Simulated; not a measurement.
# MnAlGe (P4/nmm): equation of state, part 3 of 4

How stiff is MnAlGe (P4/nmm)? Energies and pressures are computed at volumes on both sides of the relaxed cell and fitted.

DFT PBE, scalar-relativistic, plane waves, PAW. The steps go on from the part before.

### 4 Volume × 0.960

input.yaml reads:

```yaml
crystal:
  lattice:
    - [3.8342120474, 0.0, 0.0]
    - [0.0, 3.8342120474, 0.0]
    - [0.0, 0.0, 5.848281799]
  atoms:
    - { symbol: Mn, position: [0.0, 0.0, 0.0], spin: 2.12 }
    - { symbol: Mn, position: [0.5, 0.5, 0.0], spin: 2.12 }
    - { symbol: Al, position: [0.5, 0.0, 0.7050747267] }
    - { symbol: Al, position: [0.0, 0.5, 0.2949252733] }
    - { symbol: Ge, position: [0.5, 0.0, 0.2783406198] }
    - { symbol: Ge, position: [0.0, 0.5, 0.7216593802] }
basis:
  ecutwfc: 420
  ecutrho_ratio: 4
kpoints:
  mp_grid: { grid: [10, 10, 8] }
hamiltonian:
  xc: pbe
scf:
  occupations: { method: gaussian, width: 0.05 }
output:
  forces: true
  stress: true
  eigenvalues: true
  populations: true
magnetization:
  spin_polarized: true
relax:
  f_tol: 0.01
  max_steps: 40
  cell: { stress_tol: 0.1, fix: [volume] }
```

On the command line:

```console
> dft run input.yaml --threads 2 --pin off --max-ram 5120MiB --backend cpu --events-out ev --progress --plain --runs-dir out
```

The log of the run:

```text
Warning: RAYON_NUM_THREADS=2 ignored (pool sized by the plan → 2); use --threads N
[... 10 set-up lines as earlier in the session ...]
Crystal: 6 atoms, lattice volume = 85.977 Å³
Basis set: ecut = 420 eV, 1707 PW (Γ), exchange–correlation on 54×54×80 points (8 copies of the dense FFT grid, shifted against one another)
Bands: 41, of which v1, the nominal top of the filled ones, is band 32 counted from 1 (31 counted from 0)
[... 2 set-up lines as earlier in the session ...]
Magnetic group: BNS 129.411 (UNI 1071), of the structure as read, at distance tolerance 4.4e-5 Å
k-points: 105 of 800
[... 8 set-up lines as earlier in the session ...]
Starting moments: Σ|m| = 4.24 μB on 2 of 6 sites
[... 2 set-up lines as earlier in the session ...]
SCF iter   1: F=—  HF=-17462.582014 eV  |F-HF|=—  |Δ(HF+E_count)|=         —  Δρ=3.20e-2 (↑3.20e-2 ↓2.82e-2)  dr2=2.80e0  dr2_m=1.62e-1  M=3.633 μB ∫|m|=4.159 μB  β_m=0.30  ethr=3.10e-3  ⟨swp⟩=6.8  Hψ=33041  notcnv=0  defer=3
Mixer restart at iter 1: flushing history
preconditioner: auto → Kerker (q_TF=auto, 2.597 Å⁻¹)  [metal: Δε(μ)=0.002 eV  Ē_g=15.172 eV  σ=0.050 eV  W_gap=0.02  n_scr=28 (ndim 8)  ℏωp=27.7 eV  f_vac=0.000  D(μ)=2.47/eV (n_scr^D=16)]
spin=Collinear: Kerker preconditioning applied to the charge; magnetization (m = ρ↑ − ρ↓) channel mixes plain (no charge-response kernel on spin).
SCF iter   2: F=—  HF=-17462.121061 eV  |F-HF|=—  |Δ(HF+E_count)|=   4.61e-1  Δρ=1.91e-2 (↑1.84e-2 ↓1.91e-2)  dr2=2.50e0  dr2_m=8.66e-2  M=3.609 μB ∫|m|=4.172 μB  β_m=0.41  ethr=3.10e-3  ⟨swp⟩=2.0  Hψ=12268  notcnv=0  defer=616
SCF iter   3: F=—  HF=-17463.042010 eV  |F-HF|=—  |Δ(HF+E_count)|=   9.21e-1  Δρ=1.74e-2 (↑1.52e-2 ↓1.74e-2)  dr2=2.61e0  dr2_m=4.04e-2  M=3.589 μB ∫|m|=4.128 μB  β_m=0.36  ethr=3.10e-3  ⟨swp⟩=2.0  Hψ=9828  notcnv=0  defer=627
SCF iter   4: F=—  HF=-17463.899159 eV  |F-HF|=—  |Δ(HF+E_count)|=   8.57e-1  Δρ=9.19e-3 (↑8.54e-3 ↓9.19e-3)  dr2=9.40e-1  dr2_m=1.31e-2  M=3.563 μB ∫|m|=4.016 μB  β_m=0.65  ethr=3.10e-3  ⟨swp⟩=2.8  Hψ=12024  notcnv=0  defer=622
SCF iter   5: F=—  HF=-17463.593871 eV  |F-HF|=—  |Δ(HF+E_count)|=   3.05e-1  Δρ=8.75e-3 (↑8.40e-3 ↓8.75e-3)  dr2=2.34e-1  dr2_m=1.25e-3  M=3.586 μB ∫|m|=3.951 μB  β_m=0.83  ethr=1.47e-3  ⟨swp⟩=3.1  Hψ=14052  notcnv=0  defer=544
SCF iter   6: F=—  HF=-17463.768782 eV  |F-HF|=—  |Δ(HF+E_count)|=         —  Δρ=6.94e-3 (↑2.48e-3 ↓6.94e-3)  dr2=8.53e-2  dr2_m=4.71e-3  M=3.680 μB ∫|m|=4.065 μB  β_m=0.83  ethr=3.66e-4  ⟨swp⟩=2.5  Hψ=12208  notcnv=0  defer=540
Mixer restart at iter 6: flushing history
SCF iter   7: F=—  HF=-17463.798651 eV  |F-HF|=—  |Δ(HF+E_count)|=   2.99e-2  Δρ=7.94e-3 (↑7.94e-3 ↓1.74e-3)  dr2=3.76e-2  dr2_m=1.04e-2  M=3.740 μB ∫|m|=4.148 μB  β_m=0.69  ethr=1.33e-4  ⟨swp⟩=3.0  Hψ=17496  notcnv=0  defer=539
SCF iter   8: F=—  HF=-17463.782471 eV  |F-HF|=—  |Δ(HF+E_count)|=   1.62e-2  Δρ=1.83e-3 (↑5.19e-4 ↓1.83e-3)  dr2=7.09e-3  dr2_m=7.78e-4  M=3.717 μB ∫|m|=4.120 μB  β_m=0.77  ethr=5.88e-5  ⟨swp⟩=2.3  Hψ=17630  notcnv=0  defer=532
SCF iter   9: F=—  HF=-17463.781742 eV  |F-HF|=—  |Δ(HF+E_count)|=   7.28e-4  Δρ=5.58e-4 (↑5.58e-4 ↓2.14e-4)  dr2=3.31e-4  dr2_m=4.06e-5  M=3.720 μB ∫|m|=4.132 μB  β_m=0.89  ethr=1.11e-5  ⟨swp⟩=2.0  Hψ=11519  notcnv=0  defer=533
SCF iter  10: F=—  HF=-17463.781801 eV  |F-HF|=—  |Δ(HF+E_count)|=   5.84e-5  Δρ=1.52e-4 (↑1.52e-4 ↓6.38e-5)  dr2=2.57e-5  dr2_m=3.40e-6  M=3.716 μB ∫|m|=4.128 μB  β_m=0.92  ethr=5.18e-7  ⟨swp⟩=2.0  Hψ=10826  notcnv=0  defer=533
SCF iter  11: F=—  HF=-17463.781806 eV  |F-HF|=—  |Δ(HF+E_count)|=   5.70e-6  Δρ=2.29e-5 (↑2.29e-5 ↓2.03e-5)  dr2=1.48e-6  dr2_m=2.66e-8  M=3.715 μB ∫|m|=4.127 μB  β_m=0.83  ethr=4.01e-8  ⟨swp⟩=2.0  Hψ=14906  notcnv=0  defer=533
SCF iter  12: F=—  HF=-17463.781806 eV  |F-HF|=—  |Δ(HF+E_count)|=   1.79e-7  Δρ=1.03e-5 (↑8.03e-6 ↓1.03e-5)  dr2=3.96e-7  dr2_m=1.20e-8  M=3.715 μB ∫|m|=4.127 μB  β_m=0.83  ethr=2.32e-9  ⟨swp⟩=2.0  Hψ=13690  notcnv=0  defer=533
SCF iter  13: F=—  HF=-17463.781806 eV  |F-HF|=—  |Δ(HF+E_count)|=   8.48e-8  Δρ=1.01e-5 (↑1.01e-5 ↓6.70e-6)  dr2=2.95e-7  dr2_m=2.92e-9  M=3.715 μB ∫|m|=4.127 μB  β_m=0.91  ethr=6.18e-10  ⟨swp⟩=2.0  Hψ=12666  notcnv=0  defer=533
SCF iter  14: F=—  HF=-17463.781806 eV  |F-HF|=—  |Δ(HF+E_count)|=   1.36e-8  Δρ=1.51e-6 (↑1.51e-6 ↓1.24e-6)  dr2=2.16e-9  dr2_m=1.18e-9  M=3.715 μB ∫|m|=4.127 μB  β_m=0.96  ethr=4.62e-10  ⟨swp⟩=2.0  Hψ=10048  notcnv=0  defer=533
SCF iter  15: F=-17463.781806 eV  HF=-17463.781806 eV  |F-HF|=1.22e-9  |Δ(HF+E_count)|=  6.18e-11  Δρ=4.99e-7 (↑3.54e-7 ↓4.99e-7)  dr2=1.27e-9  dr2_m=7.58e-12  M=3.715 μB ∫|m|=4.127 μB  ethr=3.38e-12  ⟨swp⟩=8.2  Hψ=30897  notcnv=0
SCF 1 converged in 15 iterations: F = -17463.781806 eV  dr2 = 1.27e-9
relax step   1: F+E_penalty+E_count = -17463.78180639 eV  Δ(F+E_penalty+E_count) = +0.000e0 eV  max|allowed force component| = 2.754e-2 eV/Å  Δτ_max = 0.0000 Å  P = +5.188 GPa  Ω = 85.977 Å³  fix = [volume]  reactions: volume +5.188 GPa  (15 SCF iters, dr2 threshold 1.00e-7 eV, accepted)
[... 1 set-up line as earlier in the session ...]
Starting moments: Σ|m| = 4.24 μB on 2 of 6 sites; this step starts from the density that it was given
[... 1 set-up line as earlier in the session ...]
iter 1 solved again at ethr=6.20e-8 eV; its pass at ethr=3.10e-3 eV (dr2=3.97e-5 eV) is discarded
SCF iter   1: F=—  HF=-17463.781978 eV  |F-HF|=—  |Δ(HF+E_count)|=         —  Δρ=5.03e-4 (↑5.03e-4 ↓3.80e-4)  dr2=3.99e-5  dr2_m=1.45e-4  M=3.699 μB ∫|m|=4.111 μB  β_m=0.65  ethr=6.20e-8  ⟨swp⟩=2.0  Hψ=37942  notcnv=0
preconditioner: auto → Kerker (q_TF=auto, 2.367 Å⁻¹)  [metal: Δε(μ)=0.008 eV  Ē_g=15.224 eV  σ=0.050 eV  W_gap=0.09  n_scr=20 (ndim 8)  ℏωp=27.7 eV  f_vac=0.000  D(μ)=3.66/eV (n_scr^D=36)]
spin=Collinear: Kerker preconditioning applied to the charge; magnetization (m = ρ↑ − ρ↓) channel mixes plain (no charge-response kernel on spin).
SCF iter   2: F=—  HF=-17463.781964 eV  |F-HF|=—  |Δ(HF+E_count)|=   1.44e-5  Δρ=2.41e-4 (↑1.43e-4 ↓2.41e-4)  dr2=2.93e-5  dr2_m=2.75e-5  M=3.698 μB ∫|m|=4.110 μB  β_m=0.65  ethr=6.20e-8  ⟨swp⟩=2.0  Hψ=12748  notcnv=0
SCF iter   3: F=—  HF=-17463.781979 eV  |F-HF|=—  |Δ(HF+E_count)|=   1.55e-5  Δρ=1.52e-4 (↑1.52e-4 ↓8.24e-5)  dr2=1.41e-5  dr2_m=9.43e-6  M=3.696 μB ∫|m|=4.107 μB  β_m=0.66  ethr=4.58e-8  ⟨swp⟩=2.0  Hψ=14938  notcnv=0
SCF iter   4: F=—  HF=-17463.781974 eV  |F-HF|=—  |Δ(HF+E_count)|=   5.07e-6  Δρ=3.77e-5 (↑3.77e-5 ↓1.98e-5)  dr2=7.52e-6  dr2_m=1.61e-7  M=3.695 μB ∫|m|=4.106 μB  β_m=0.83  ethr=2.21e-8  ⟨swp⟩=2.0  Hψ=12894  notcnv=0
SCF iter   5: F=—  HF=-17463.781972 eV  |F-HF|=—  |Δ(HF+E_count)|=   2.22e-6  Δρ=2.30e-5 (↑7.36e-6 ↓2.30e-5)  dr2=5.34e-7  dr2_m=6.96e-8  M=3.696 μB ∫|m|=4.106 μB  β_m=0.92  ethr=1.18e-8  ⟨swp⟩=2.0  Hψ=10913  notcnv=0
SCF iter   6: F=—  HF=-17463.781973 eV  |F-HF|=—  |Δ(HF+E_count)|=   8.25e-7  Δρ=6.39e-6 (↑3.62e-6 ↓6.39e-6)  dr2=7.27e-8  dr2_m=2.20e-9  M=3.696 μB ∫|m|=4.106 μB  β_m=0.89  ethr=8.34e-10  ⟨swp⟩=2.5  Hψ=15140  notcnv=0
SCF iter   7: F=—  HF=-17463.781973 eV  |F-HF|=—  |Δ(HF+E_count)|=   7.68e-8  Δρ=2.21e-6 (↑1.39e-6 ↓2.21e-6)  dr2=1.17e-8  dr2_m=4.95e-10  M=3.696 μB ∫|m|=4.106 μB  β_m=0.78  ethr=1.14e-10  ⟨swp⟩=2.1  Hψ=14415  notcnv=0
SCF iter   8: F=-17463.781973 eV  HF=-17463.781973 eV  |F-HF|=3.62e-8  |Δ(HF+E_count)|=   8.19e-9  Δρ=3.23e-6 (↑2.16e-6 ↓3.23e-6)  dr2=3.95e-8  dr2_m=2.87e-10  M=3.696 μB ∫|m|=4.106 μB  ethr=1.82e-11  ⟨swp⟩=2.0  Hψ=23963  notcnv=0
SCF 2 converged in 8 iterations: F = -17463.781973 eV  dr2 = 3.95e-8
relax step   2: F+E_penalty+E_count = -17463.78197273 eV  Δ(F+E_penalty+E_count) = -1.663e-4 eV  max|allowed force component| = 1.187e-2 eV/Å  Δτ_max = 0.0017 Å  P = +5.200 GPa  Ω = 85.977 Å³  energy of the carried Pulay correction = +8.865e-16 eV  fix = [volume]  reactions: volume +5.200 GPa  (8 SCF iters, dr2 threshold 4.74e-8 eV, accepted)
iter 1 solved again at ethr=2.68e-8 eV; its pass at ethr=3.10e-3 eV (dr2=1.72e-5 eV) is discarded
SCF iter   1: F=—  HF=-17463.782006 eV  |F-HF|=—  |Δ(HF+E_count)|=         —  Δρ=3.16e-4 (↑3.16e-4 ↓2.38e-4)  dr2=1.72e-5  dr2_m=5.69e-5  M=3.686 μB ∫|m|=4.097 μB  β_m=0.65  ethr=2.68e-8  ⟨swp⟩=2.0  Hψ=37883  notcnv=0
preconditioner: auto → Kerker (q_TF=auto, 2.367 Å⁻¹)  [metal: Δε(μ)=0.006 eV  Ē_g=15.223 eV  σ=0.050 eV  W_gap=0.06  n_scr=20 (ndim 8)  ℏωp=27.7 eV  f_vac=0.000  D(μ)=3.67/eV (n_scr^D=36)]
spin=Collinear: Kerker preconditioning applied to the charge; magnetization (m = ρ↑ − ρ↓) channel mixes plain (no charge-response kernel on spin).
SCF iter   2: F=—  HF=-17463.781999 eV  |F-HF|=—  |Δ(HF+E_count)|=   6.81e-6  Δρ=1.47e-4 (↑8.90e-5 ↓1.47e-4)  dr2=1.11e-5  dr2_m=1.03e-5  M=3.686 μB ∫|m|=4.096 μB  β_m=0.65  ethr=2.68e-8  ⟨swp⟩=2.0  Hψ=12702  notcnv=0
SCF iter   3: F=—  HF=-17463.782005 eV  |F-HF|=—  |Δ(HF+E_count)|=   5.93e-6  Δρ=9.01e-5 (↑9.01e-5 ↓5.23e-5)  dr2=5.44e-6  dr2_m=3.51e-6  M=3.684 μB ∫|m|=4.094 μB  β_m=0.67  ethr=1.74e-8  ⟨swp⟩=2.0  Hψ=14936  notcnv=0
SCF iter   4: F=—  HF=-17463.782004 eV  |F-HF|=—  |Δ(HF+E_count)|=   1.67e-6  Δρ=2.30e-5 (↑2.30e-5 ↓1.35e-5)  dr2=3.06e-6  dr2_m=5.01e-8  M=3.684 μB ∫|m|=4.093 μB  β_m=0.84  ethr=8.50e-9  ⟨swp⟩=2.0  Hψ=12887  notcnv=0
SCF iter   5: F=—  HF=-17463.782002 eV  |F-HF|=—  |Δ(HF+E_count)|=   1.07e-6  Δρ=1.80e-5 (↑4.71e-6 ↓1.80e-5)  dr2=2.98e-7  dr2_m=4.84e-8  M=3.684 μB ∫|m|=4.093 μB  β_m=0.92  ethr=4.78e-9  ⟨swp⟩=2.0  Hψ=11060  notcnv=0
SCF iter   6: F=—  HF=-17463.782003 eV  |F-HF|=—  |Δ(HF+E_count)|=   4.98e-7  Δρ=5.29e-6 (↑3.15e-6 ↓5.29e-6)  dr2=5.10e-8  dr2_m=1.34e-9  M=3.684 μB ∫|m|=4.094 μB  β_m=0.89  ethr=4.66e-10  ⟨swp⟩=2.4  Hψ=14556  notcnv=0
SCF iter   7: F=—  HF=-17463.782003 eV  |F-HF|=—  |Δ(HF+E_count)|=   4.08e-8  Δρ=1.33e-6 (↑9.89e-7 ↓1.33e-6)  dr2=4.83e-9  dr2_m=9.02e-11  M=3.684 μB ∫|m|=4.094 μB  β_m=0.78  ethr=7.96e-11  ⟨swp⟩=2.1  Hψ=14331  notcnv=0
SCF iter   8: F=—  HF=-17463.782003 eV  |F-HF|=—  |Δ(HF+E_count)|=   1.55e-9  Δρ=1.80e-6 (↑1.08e-6 ↓1.80e-6)  dr2=1.15e-8  dr2_m=1.29e-10  M=3.684 μB ∫|m|=4.094 μB  β_m=0.89  ethr=7.55e-12  ⟨swp⟩=2.0  Hψ=13653  notcnv=0
SCF iter   9: F=-17463.782003 eV  HF=-17463.782003 eV  |F-HF|=4.95e-10  |Δ(HF+E_count)|=  9.93e-10  Δρ=4.05e-7 (↑2.00e-7 ↓4.05e-7)  dr2=5.41e-10  dr2_m=1.02e-11  M=3.684 μB ∫|m|=4.094 μB  ethr=7.55e-12  ⟨swp⟩=2.0  Hψ=24882  notcnv=0
SCF 3 converged in 9 iterations: F = -17463.782003 eV  dr2 = 5.41e-10
relax step   3: F+E_penalty+E_count = -17463.78200298 eV  Δ(F+E_penalty+E_count) = -3.025e-5 eV  max|allowed force component| = 8.153e-4 eV/Å  Δτ_max = 0.0013 Å  P = +5.210 GPa  Ω = 85.977 Å³  energy of the carried Pulay correction = -1.907e-17 eV  fix = [volume]  reactions: volume +5.210 GPa  (9 SCF iters, dr2 threshold 8.81e-9 eV, accepted)
[... 1 set-up line as earlier in the session ...]
iter 1 solved again at ethr=5.41e-8 eV; its pass at ethr=3.10e-3 eV (dr2=3.46e-5 eV) is discarded
SCF iter   1: F=—  HF=-17463.782002 eV  |F-HF|=—  |Δ(HF+E_count)|=         —  Δρ=7.16e-7 (↑5.76e-7 ↓7.16e-7)  dr2=1.61e-10  dr2_m=1.15e-10  M=3.684 μB ∫|m|=4.094 μB  β_m=0.65  ethr=5.41e-8  ⟨swp⟩=3.1  Hψ=57692  notcnv=0
eigensolver tolerance schedule: the retry pair's looser diagonalisation over-reported the residual by 215205.31 of it (diagonalisation noise at an unbounded share of the residual, at the tolerance the schedule requests for it); recorded, not acted on — ethr = c·dr2/N_el stays at c = 1.0e-1
preconditioner: auto → Kerker (q_TF=auto, 2.367 Å⁻¹)  [metal: Δε(μ)=0.006 eV  Ē_g=15.222 eV  σ=0.050 eV  W_gap=0.06  n_scr=20 (ndim 8)  ℏωp=27.7 eV  f_vac=0.000  D(μ)=3.67/eV (n_scr^D=36)]
spin=Collinear: Kerker preconditioning applied to the charge; magnetization (m = ρ↑ − ρ↓) channel mixes plain (no charge-response kernel on spin).
SCF iter   2: F=—  HF=-17463.782003 eV  |F-HF|=—  |Δ(HF+E_count)|=   7.23e-7  Δρ=2.98e-7 (↑2.98e-7 ↓2.54e-7)  dr2=6.04e-11  dr2_m=2.34e-11  M=3.684 μB ∫|m|=4.094 μB  β_m=0.61  ethr=1.00e-12  ⟨swp⟩=3.1  Hψ=20706  notcnv=0
SCF iter   3: F=-17463.782003 eV  HF=-17463.782003 eV  |F-HF|=1.16e-10  |Δ(HF+E_count)|=  1.49e-10  Δρ=2.19e-7 (↑1.73e-7 ↓2.19e-7)  dr2=1.73e-10  dr2_m=2.55e-12  M=3.684 μB ∫|m|=4.094 μB  ethr=1.00e-12  ⟨swp⟩=3.2  Hψ=28347  notcnv=0
SCF 4 converged in 3 iterations: F = -17463.782003 eV  dr2 = 1.73e-10
relax step   4: F+E_penalty+E_count = -17463.78200306 eV  Δ(F+E_penalty+E_count) = -8.041e-8 eV  max|allowed force component| = 8.150e-4 eV/Å  Δτ_max = 0.0000 Å  P = +5.210 GPa  Ω = 85.977 Å³  fix = [volume]  reactions: volume +5.210 GPa  stress off target by 7.17e-3 GPa on what of the cell is left free  SCF on the basis re-selected at this cell (its energy is not comparable with the rows above)  (3 SCF iters)
basis re-selected at this cell: Δ(F+E_penalty+E_count) = -8.041e-8 eV, ΔP = -0.000 GPa vs the last step (what re-selecting the basis moved, of the pressure what is left beyond the Pulay correction that the steps carried, after the strain that the cell walked since its last selection, with what the two solves' SCF thresholds leave and, on support functions, any second-order correction that the steps lacked; it is no measure of the basis error at this ecutwfc). This SCF's stress stands 7.17e-3 GPa from its target on what of the cell is left free (relax.cell.stress_tol is 1.00e-1 GPa) and its largest allowed force component is 8.15e-4 eV/Å (relax.f_tol is 1.00e-2 eV/Å): within both
SCF converged after 3 iterations
Magnetization: 3.6844 μB (33.8422 up, 30.1578 down)
Absolute magnetization: 4.0973 μB (∫|ρ↑−ρ↓|, with the PAW one-centre terms)
Spin contamination: 0.1113 ħ² per cell (⟨S²⟩ above its minimum at these occupations)
Per-site moments (μB) at R_I (Å): [(1.8285380241063407, 1.036691758568267), (1.8285380241063394, 1.036691758568267), (-0.016606200203049502, 1.0303934806877755), (-0.01660620020304955, 1.0303934806877755), (-0.043413905075410285, 1.0303934806877755), (-0.04341390507541055, 1.0303934806877755)]
Free energy (F): -17463.782003 eV
Harris-Foulkes:  -17463.782003 eV  (|F-HF|=1.16e-10)
Internal energy: -17463.777412 eV  (E = F + TS)
E sigma→0 (E₀):  -17463.779707 eV
Entropy (-TS):   -0.004591 eV (-0.765 meV/atom)
Fermi energy:    13.333647 eV
--- Per-component energies (eV) ---
  E_band       = -646.442024
  E_kinetic    = 893.212986
  E_local      = -9969.797514  (includes V_loc(G=0)·N_el)
  E_nonlocal   = 1342.175713
  E_hartree    = 4405.221081
  E_xc         = -464.009767
  E_vxc        = -486.467507  (∫ρ·V_xc dr)
  E_paw        = -7577.569893  (= ΣΔE_a)
  E_vpaw       = -1236.007310  (= ΣTr[D̂ρ^β])
  E_aug_tail   = 0.000622  (compensation charges beyond the density's cutoff)
  E_ewald      = -6093.010639
  E_smearing   = -0.004591  (= −TS)
  E_closure    = -0.000000  (closes the sum)
  Σ components = -17463.782003   (vs F -17463.782003, Δ=0.00e0)
--- Forces (eV/Å), atoms counted from 1 ---
  atom   1  Mn     0.00000000     0.00000000     0.00000000
  atom   2  Mn     0.00000000     0.00000000     0.00000000
  atom   3  Al     0.00000000     0.00000000    -0.00065660
  atom   4  Al     0.00000000     0.00000000     0.00065660
  atom   5  Ge     0.00000000     0.00000000     0.00081498
  atom   6  Ge     0.00000000     0.00000000    -0.00081498
  max |Σ_I F_I| component: 0.00e0 eV/Å
--- Stress (GPa, compression-positive) ---
        5.213288       0.000000       0.000000
        0.000000       5.213288       0.000000
        0.000000       0.000000       5.202532
  P = ⅓ Tr σ = 5.2097 GPa (52.097 kbar)
--- Band table (eV; the first three rows and the last of 210) ---
  k-point 0 ↑: bands = ["-66.8391", "-66.8050", "-35.7128", "-35.7128", "-35.5634", "-35.5634", "-35.5415", "-35.5043", "-11.2815", "-11.2752", "-11.2746", "-11.2702", "-11.2377", "-11.2377", "-11.2310", "-11.2303", "-11.2303", "-11.2243", "0.7845", "3.7433", "6.4701", "7.8616", "9.3389", "9.3389", "10.3142", "10.5462", "10.5462", "11.3390", "11.5034", "11.6556", "11.9022", "11.9022", "12.4319", "13.8394", "14.3678", "16.0933", "16.0933", "16.4879", "17.2522", "17.3406", "17.3793"]
  k-point 1 ↑: bands = ["-66.8391", "-66.8050", "-35.7128", "-35.7128", "-35.5634", "-35.5634", "-35.5415", "-35.5043", "-11.2812", "-11.2751", "-11.2749", "-11.2703", "-11.2378", "-11.2378", "-11.2308", "-11.2302", "-11.2302", "-11.2243", "0.8499", "3.4882", "6.7265", "7.9405", "9.2689", "9.2689", "10.3146", "10.6894", "10.6894", "11.2912", "11.5141", "11.5282", "11.9047", "11.9047", "12.4319", "13.8394", "14.6179", "15.5367", "15.5367", "16.2143", "17.0605", "17.4705", "18.0257"]
  k-point 2 ↑: bands = ["-66.8391", "-66.8050", "-35.7128", "-35.7128", "-35.5634", "-35.5634", "-35.5415", "-35.5043", "-11.2805", "-11.2756", "-11.2747", "-11.2707", "-11.2379", "-11.2379", "-11.2305", "-11.2300", "-11.2300", "-11.2245", "1.0443", "2.9420", "7.1836", "8.2300", "9.1362", "9.1362", "10.3155", "11.0225", "11.0225", "11.0721", "11.3183", "11.5911", "11.9173", "11.9173", "12.4318", "13.8394", "14.7204", "14.7204", "15.1838", "15.7826", "16.2725", "17.7641", "18.0114"]
  k-point 104 ↓: bands = ["-64.8123", "-64.8123", "-33.7549", "-33.7549", "-33.5945", "-33.5945", "-33.5525", "-33.5525", "-11.2961", "-11.2961", "-11.2703", "-11.2703", "-11.2473", "-11.2473", "-11.2412", "-11.2412", "-11.2310", "-11.2310", "4.3105", "4.3105", "7.8601", "7.8601", "7.8851", "7.8851", "8.0560", "8.0560", "11.0645", "11.0645", "11.8917", "11.8917", "13.6769", "13.6769", "14.1743", "14.1743", "15.3289", "15.3289", "16.3359", "16.3359", "17.7984", "17.7984", "18.6008"]
--- Relaxed structure (3 steps of the walk, 3 accepted, 1 SCFs on fresh bases) ---
  F+E_penalty+E_count = -17463.78200306 eV   max|allowed force component| = 8.150e-4 eV/Å   (the final SCF, on the basis selected at the relaxed cell)
  cell:  # Å, volume = 85.9767 Å³
    - [3.8364732935890147, 1.0456903859847393e-35, 0.0]
    - [1.0456903859847393e-35, 3.8364732935890147, 0.0]
    - [0.0, 0.0, 5.8413897882199235]
  atoms:
    - { symbol: Mn, position: [1.2161023440066666e-37, -1.7883858000098038e-38, -1.2359210331609905e-20] }
    - { symbol: Mn, position: [0.5, 0.5, -1.2359210331609905e-20] }
    - { symbol: Al, position: [0.5, -1.4818053771509774e-38, 0.7055948854726806] }
    - { symbol: Al, position: [1.4307086400078445e-37, 0.5, 0.29440511452731943] }
    - { symbol: Ge, position: [0.5, -1.8650309057245121e-38, 0.2779700084984413] }
    - { symbol: Ge, position: [-2.64681098401451e-37, 0.5, 0.7220299915015588] }
--- Löwdin populations: 6 sites ---
  site symbol       q [e]    m [muB]
     0     Mn     14.5648     1.9484
     1     Mn     14.5648     1.9484
     2     Al      2.9477    -0.0343
     3     Al      2.9477    -0.0343
     4     Ge     14.2990    -0.0808
     5     Ge     14.2990    -0.0808
  spilling = 0.005887 (of n_electrons = 64.000000)
```

It took 62 s on 2 threads of Intel Xeon 6975P-C (Granite Rapids), shared host; peak memory 0.83 GiB.

How the relaxation went:

```csv
step,energy from step 1 (meV/atom),largest force component (eV/Å),pressure (GPa),volume (Å³/atom)
1,0.0,0.028,5.19,14.329
2,0.0,0.012,5.20,14.329
3,0.0,0.001,5.21,14.329
4,0.0,0.001,5.21,14.329
```

Step 1 is the start. Step 4 repeats the geometry before it on a plane-wave basis chosen anew for the final cell, which leaves the energy as it was.

Read off: volume 14.329 Å³/atom, pressure 5.21 GPa, no gap, moments in the atoms' spheres Mn 1.83 μB.

(Continued in part 4 of 4.)
